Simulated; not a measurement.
# CO on a GaAs(111) slab cut from the F-43m phase: a probe moved over the surface at fixed height, part 2 of 2

How does the energy of CO on a GaAs(111) slab cut from the F-43m phase (16 atoms of substrate and one adsorbate in a 2 × 2 cell) change over two coordinates at once? A grid of runs gives the map.

DFT PBE+D3(BJ), scalar-relativistic, plane waves, PAW. The steps go on from the part before.

### Step 6. Point (4/6, 2/6) of the map's two axes

Input file input.yaml:

```yaml
crystal:
  lattice:
    - [8.027406224, 0.0, 0.0]
    - [-4.013703112, 6.9519377164, 0.0]
    - [0.0, 0.0, 23.0911958249]
  atoms:
    - { symbol: As, position: [0.0, 0.0, 0.1732261954] }
    - { symbol: As, position: [0.0, 0.5, 0.1732261954] }
    - { symbol: As, position: [0.5, 0.0, 0.1732261954] }
    - { symbol: As, position: [0.5, 0.5, 0.1732261954] }
    - { symbol: Ga, position: [0.1666666667, 0.3333333333, 0.2087069788] }
    - { symbol: Ga, position: [0.1666666667, 0.8333333333, 0.2087069788] }
    - { symbol: Ga, position: [0.6666666667, 0.3333333333, 0.2087069788] }
    - { symbol: Ga, position: [0.6666666667, 0.8333333333, 0.2087069788] }
    - { symbol: As, position: [0.1666666667, 0.3333333333, 0.3238233816] }
    - { symbol: As, position: [0.1666666667, 0.8333333333, 0.3238233816] }
    - { symbol: As, position: [0.6666666667, 0.3333333333, 0.3238233816] }
    - { symbol: As, position: [0.6666666667, 0.8333333333, 0.3238233816] }
    - { symbol: Ga, position: [0.3333333333, 0.1666666667, 0.3525670947] }
    - { symbol: Ga, position: [0.3333333333, 0.6666666667, 0.3525670947] }
    - { symbol: Ga, position: [0.8333333333, 0.1666666667, 0.3525670947] }
    - { symbol: Ga, position: [0.8333333333, 0.6666666667, 0.3525670947] }
    - { symbol: O, position: [0.6666666667, 0.3333333333, 0.5171319803] }
    - { symbol: C, position: [0.6666666667, 0.3333333333, 0.5669345115] }
basis:
  ecutwfc: 420
kpoints:
  mp_grid: { grid: [6, 6, 1] }
hamiltonian:
  xc: pbe
  pseudopotentials: { kind: paw, paw: { folder: soft_1 } }
  dispersion: d3bj
scf:
  occupations: { method: gaussian, width: 0.05 }
output:
  forces: true
  eigenvalues: true
efield:
  axis: 3
  dipole_correction: true
  ramp_width: 0.04
```

Started as:

```sh
$ dft run input.yaml --threads 4 --pin off --max-ram 12288MiB --backend cpu --events-out ev --progress --plain --runs-dir out
```

The log of the run, cut to the lines that bear on the results:

```text
[...]
SCF converged after 14 iterations
Free energy (F): -69933.324610 eV
[...]
E sigma→0 (E₀):  -69933.323117 eV
Entropy (-TS):   -0.002985 eV (-0.166 meV/atom)
Fermi energy:    -0.368892 eV
Dipole field:    D = 0.085588 V/Å  (p = 0.609510 e·Å, saw-weighted, corrected)
Work function:   Φ+ = 3.3084 eV   Φ− = 5.2847 eV
Levels:          The Fermi level and band energies are counted from a zero that moves with the ramp; work functions are not
[...]
--- Forces (eV/Å), atoms counted from 1 ---
  atom   1  As     0.00000000    -0.00000000     0.49232946
  atom   2  As     0.00121918     0.00070389     0.48931280
  atom   3  As     0.00000000    -0.00140778     0.48931280
  atom   4  As    -0.00121918     0.00070389     0.48931280
  atom   5  Ga    -0.00000000     0.00178948    -0.49337269
  atom   6  Ga     0.00154974    -0.00089474    -0.49337269
  atom   7  Ga    -0.00000000     0.00000000    -0.48333219
  atom   8  Ga    -0.00154974    -0.00089474    -0.49337269
[...]
--- Band table (eV; the first three rows and the last of 7) ---
[...]
```

It took 41 s on 4 threads of Arm Neoverse V2, shared host; peak memory 3.5 GiB.

Read from this run: work function 3.31 eV (top face), 5.28 eV (bottom face); gap on the mesh 0.05 eV, too small against the smearing to count; dipole along +c 0.610 e·Å per cell.

### Step 7. The run at (0/6, 1/6) of the map's two axes

Edit input.yaml of step 6 so:

```diff
@@ -22,4 +22,4 @@
     - { symbol: Ga, position: [0.8333333333, 0.6666666667, 0.3525670947] }
-    - { symbol: O, position: [0.6666666667, 0.3333333333, 0.5171319803] }
-    - { symbol: C, position: [0.6666666667, 0.3333333333, 0.5669345115] }
+    - { symbol: O, position: [0.3333333333, 0.25, 0.5171319803] }
+    - { symbol: C, position: [0.3333333333, 0.25, 0.5669345115] }
 basis:
```

Started as:

```sh
$ dft run input.yaml --threads 4 --pin off --max-ram 12288MiB --backend cpu --events-out ev --progress --plain --runs-dir out
```

The log of the run, cut to the lines that bear on the results:

```text
Warning: RAYON_NUM_THREADS=4 ignored (pool sized by the plan → 4); use --threads N
[...]
[... 6 set-up lines as earlier in the session ...]
[...]
Crystal: 18 atoms, lattice volume = 1288.628 Å³
Basis set: ecut = 420 eV, 25247 PW (Γ), exchange–correlation on 108×108×320 points (8 copies of the dense FFT grid, shifted against one another)
Bands: 141, of which v1, the nominal top of the filled ones, is band 117 counted from 1 (116 counted from 0)
[... 2 set-up lines as earlier in the session ...]
[...]
SCF converged after 14 iterations
Free energy (F): -69933.326347 eV
[...]
E sigma→0 (E₀):  -69933.324874 eV
Entropy (-TS):   -0.002947 eV (-0.164 meV/atom)
Fermi energy:    -0.357885 eV
Dipole field:    D = 0.086673 V/Å  (p = 0.617237 e·Å, saw-weighted, corrected)
Work function:   Φ+ = 3.2830 eV   Φ− = 5.2844 eV
Levels:          The Fermi level and band energies are counted from a zero that moves with the ramp; work functions are not
[...]
--- Forces (eV/Å), atoms counted from 1 ---
  atom   1  As     0.00030024    -0.00023542     0.49114989
  atom   2  As    -0.00068006     0.00090259     0.48996921
  atom   3  As    -0.00047276     0.00005634     0.49190961
  atom   4  As     0.00013532    -0.00011345     0.49072138
  atom   5  Ga    -0.00216590     0.00137842    -0.49047816
  atom   6  Ga    -0.00026793    -0.00267473    -0.49451628
  atom   7  Ga     0.00210507     0.00165865    -0.49305782
  atom   8  Ga     0.00042588    -0.00041697    -0.49393391
[...]
--- Band table (eV; the first three rows and the last of 20) ---
[...]
```

Wall time 1.9 min (4 threads of Arm Neoverse V2, shared host); peak memory 4.8 GiB.

Read from this run: work function 3.28 eV (top face), 5.28 eV (bottom face); gap on the mesh 0.05 eV, too small against the smearing to count; dipole along +c 0.617 e·Å per cell.

### Step 8. Grid point (0/6, 3/6) of the map's two axes

Edit input.yaml of step 7 so:

```diff
@@ -22,4 +22,4 @@
     - { symbol: Ga, position: [0.8333333333, 0.6666666667, 0.3525670947] }
-    - { symbol: O, position: [0.3333333333, 0.25, 0.5171319803] }
-    - { symbol: C, position: [0.3333333333, 0.25, 0.5669345115] }
+    - { symbol: O, position: [0.3333333333, 0.4166666667, 0.5171319803] }
+    - { symbol: C, position: [0.3333333333, 0.4166666667, 0.5669345115] }
 basis:
```

Started as:

```sh
$ dft run input.yaml --threads 4 --pin off --max-ram 12288MiB --backend cpu --events-out ev --progress --plain --runs-dir out
```

The log of the run, cut to the lines that bear on the results:

```text
[...]
SCF converged after 14 iterations
Free energy (F): -69933.326689 eV
[...]
E sigma→0 (E₀):  -69933.325199 eV
Entropy (-TS):   -0.002979 eV (-0.166 meV/atom)
Fermi energy:    -0.368556 eV
Dipole field:    D = 0.085639 V/Å  (p = 0.609873 e·Å, saw-weighted, corrected)
Work function:   Φ+ = 3.3073 eV   Φ− = 5.2848 eV
Levels:          The Fermi level and band energies are counted from a zero that moves with the ramp; work functions are not
[...]
--- Forces (eV/Å), atoms counted from 1 ---
  atom   1  As     0.00027325    -0.00140379     0.48978924
  atom   2  As    -0.00107909     0.00093853     0.48978924
  atom   3  As    -0.00049143    -0.00028373     0.49187502
  atom   4  As     0.00025157     0.00014524     0.48951986
  atom   5  Ga    -0.00044486    -0.00025684    -0.48631467
  atom   6  Ga    -0.00120290    -0.00069450    -0.49414549
  atom   7  Ga     0.00046776     0.00130203    -0.49267761
  atom   8  Ga     0.00136147    -0.00024592    -0.49267761
[...]
--- Band table (eV; the first three rows and the last of 13) ---
[...]
```

It took 72 s on 4 threads of Arm Neoverse V2, shared host; peak memory 4.2 GiB.

Read from this run: work function 3.31 eV (top face), 5.28 eV (bottom face); gap on the mesh 0.05 eV, too small against the smearing to count; dipole along +c 0.610 e·Å per cell.

### Step 9. Grid point (2/6, 1/6) of the map's two axes

Edit input.yaml of step 8 so:

```diff
@@ -22,4 +22,4 @@
     - { symbol: Ga, position: [0.8333333333, 0.6666666667, 0.3525670947] }
-    - { symbol: O, position: [0.3333333333, 0.4166666667, 0.5171319803] }
-    - { symbol: C, position: [0.3333333333, 0.4166666667, 0.5669345115] }
+    - { symbol: O, position: [0.5, 0.25, 0.5171319803] }
+    - { symbol: C, position: [0.5, 0.25, 0.5669345115] }
 basis:
```

Started as:

```sh
$ dft run input.yaml --threads 4 --pin off --max-ram 12288MiB --backend cpu --events-out ev --progress --plain --runs-dir out
```

The log of the run, cut to the lines that bear on the results:

```text
[...]
SCF converged after 14 iterations
Free energy (F): -69933.325798 eV
[...]
E sigma→0 (E₀):  -69933.324315 eV
Entropy (-TS):   -0.002966 eV (-0.165 meV/atom)
Fermi energy:    -0.363019 eV
Dipole field:    D = 0.086171 V/Å  (p = 0.613656 e·Å, saw-weighted, corrected)
Work function:   Φ+ = 3.2948 eV   Φ− = 5.2846 eV
Levels:          The Fermi level and band energies are counted from a zero that moves with the ramp; work functions are not
[...]
--- Forces (eV/Å), atoms counted from 1 ---
  atom   1  As     0.00042799     0.00024710     0.49218570
  atom   2  As     0.00159920     0.00092330     0.48965323
  atom   3  As    -0.00008768    -0.00054197     0.49014686
  atom   4  As    -0.00051320     0.00019505     0.49014686
  atom   5  Ga    -0.00142696     0.00171169    -0.49389607
  atom   6  Ga     0.00076889    -0.00209163    -0.49389607
  atom   7  Ga     0.00151780     0.00087630    -0.48696440
  atom   8  Ga    -0.00107680    -0.00062169    -0.49348757
[...]
--- Band table (eV; the first three rows and the last of 13) ---
[...]
```

Wall time 73 s (4 threads of Arm Neoverse V2, shared host); peak memory 4.2 GiB.

From the log: work function 3.29 eV (top face), 5.28 eV (bottom face); gap on the mesh 0.05 eV, too small against the smearing to count; dipole along +c 0.614 e·Å per cell.

### Step 10. Grid point (3/6, 2/6) of the map's two axes

Edit input.yaml of step 9 so:

```diff
@@ -22,4 +22,4 @@
     - { symbol: Ga, position: [0.8333333333, 0.6666666667, 0.3525670947] }
-    - { symbol: O, position: [0.5, 0.25, 0.5171319803] }
-    - { symbol: C, position: [0.5, 0.25, 0.5669345115] }
+    - { symbol: O, position: [0.5833333333, 0.3333333333, 0.5171319803] }
+    - { symbol: C, position: [0.5833333333, 0.3333333333, 0.5669345115] }
 basis:
```

Started as:

```sh
$ dft run input.yaml --threads 4 --pin off --max-ram 12288MiB --backend cpu --events-out ev --progress --plain --runs-dir out
```

The log of the run, cut to the lines that bear on the results:

```text
[...]
SCF converged after 14 iterations
Free energy (F): -69933.325260 eV
[...]
E sigma→0 (E₀):  -69933.323770 eV
Entropy (-TS):   -0.002981 eV (-0.166 meV/atom)
Fermi energy:    -0.367744 eV
Dipole field:    D = 0.085708 V/Å  (p = 0.610358 e·Å, saw-weighted, corrected)
Work function:   Φ+ = 3.3057 eV   Φ− = 5.2847 eV
Levels:          The Fermi level and band energies are counted from a zero that moves with the ramp; work functions are not
[...]
--- Forces (eV/Å), atoms counted from 1 ---
  atom   1  As     0.00037109    -0.00001849     0.49222809
  atom   2  As     0.00154583     0.00100060     0.48942429
  atom   3  As    -0.00004952    -0.00124004     0.48958369
  atom   4  As    -0.00063889     0.00036630     0.48948873
  atom   5  Ga    -0.00065146     0.00170609    -0.49329044
  atom   6  Ga     0.00123250    -0.00128033    -0.49383627
  atom   7  Ga     0.00067320     0.00021625    -0.48452952
  atom   8  Ga    -0.00146731    -0.00065558    -0.49314886
[...]
--- Band table (eV; the first three rows and the last of 20) ---
[...]
```

It took 1.9 min on 4 threads of Arm Neoverse V2, shared host; peak memory 4.8 GiB.

From the log: work function 3.31 eV (top face), 5.28 eV (bottom face); gap on the mesh 0.05 eV, too small against the smearing to count; dipole along +c 0.610 e·Å per cell.

### Step 11. All points together

10 points were computed, 26 more follow by symmetry. Energies in meV, from the lowest computed point:

```tsv
position of O17 along the second surface vector, from above Ga13 ↓, position of O17 along the first surface vector, from above Ga13 →	0/6	1/6	2/6	3/6	4/6	5/6
5/6	2.51	1.61	0.75	0.75	1.61	2.51
4/6	2.28	0.75	0.00	0.75	2.28	3.06
3/6	2.17	0.75	0.75	2.17	3.60	3.60
2/6	2.28	1.61	2.28	3.60	4.25	3.60
1/6	2.51	2.51	3.06	3.60	3.60	3.06
0/6	2.64	2.51	2.28	2.17	2.28	2.51
```

Energy (meV) at eleven even steps along the easiest path on the interpolated surface, from (2/6, 4/6) of the map's two axes: 0.00, 0.21, 0.75, 1.37, 1.98, 2.43, 2.61, 2.41, 1.38, 0.35, 0.00.

### Step 12. What came out

The summary covers parts 1 to 2.

| quantity | value |
| --- | --- |
| lowest point | a threefold hollow, (2/6, 4/6) of the map's two axes |
| highest computed point | (4/6, 2/6) of the map's two axes, 4.25 meV above the lowest |
| time for all points | 13 min on 4 threads, shared host |

**Reading.** The lowest computed point is at a threefold hollow, (2/6, 4/6) of the map's two axes. The grid shows no well of another kind. The highest computed point, a threefold hollow over a second-layer As atom, (4/6, 2/6) of the map's two axes, lies 4.25 meV above the lowest. On the interpolated surface the easiest way out of the lowest well to its copy in the next cell or period passes a barrier of about 2.6 meV. The host is rigid and the atom is kept to this plane, so wells and barriers of the map are not those of diffusion.
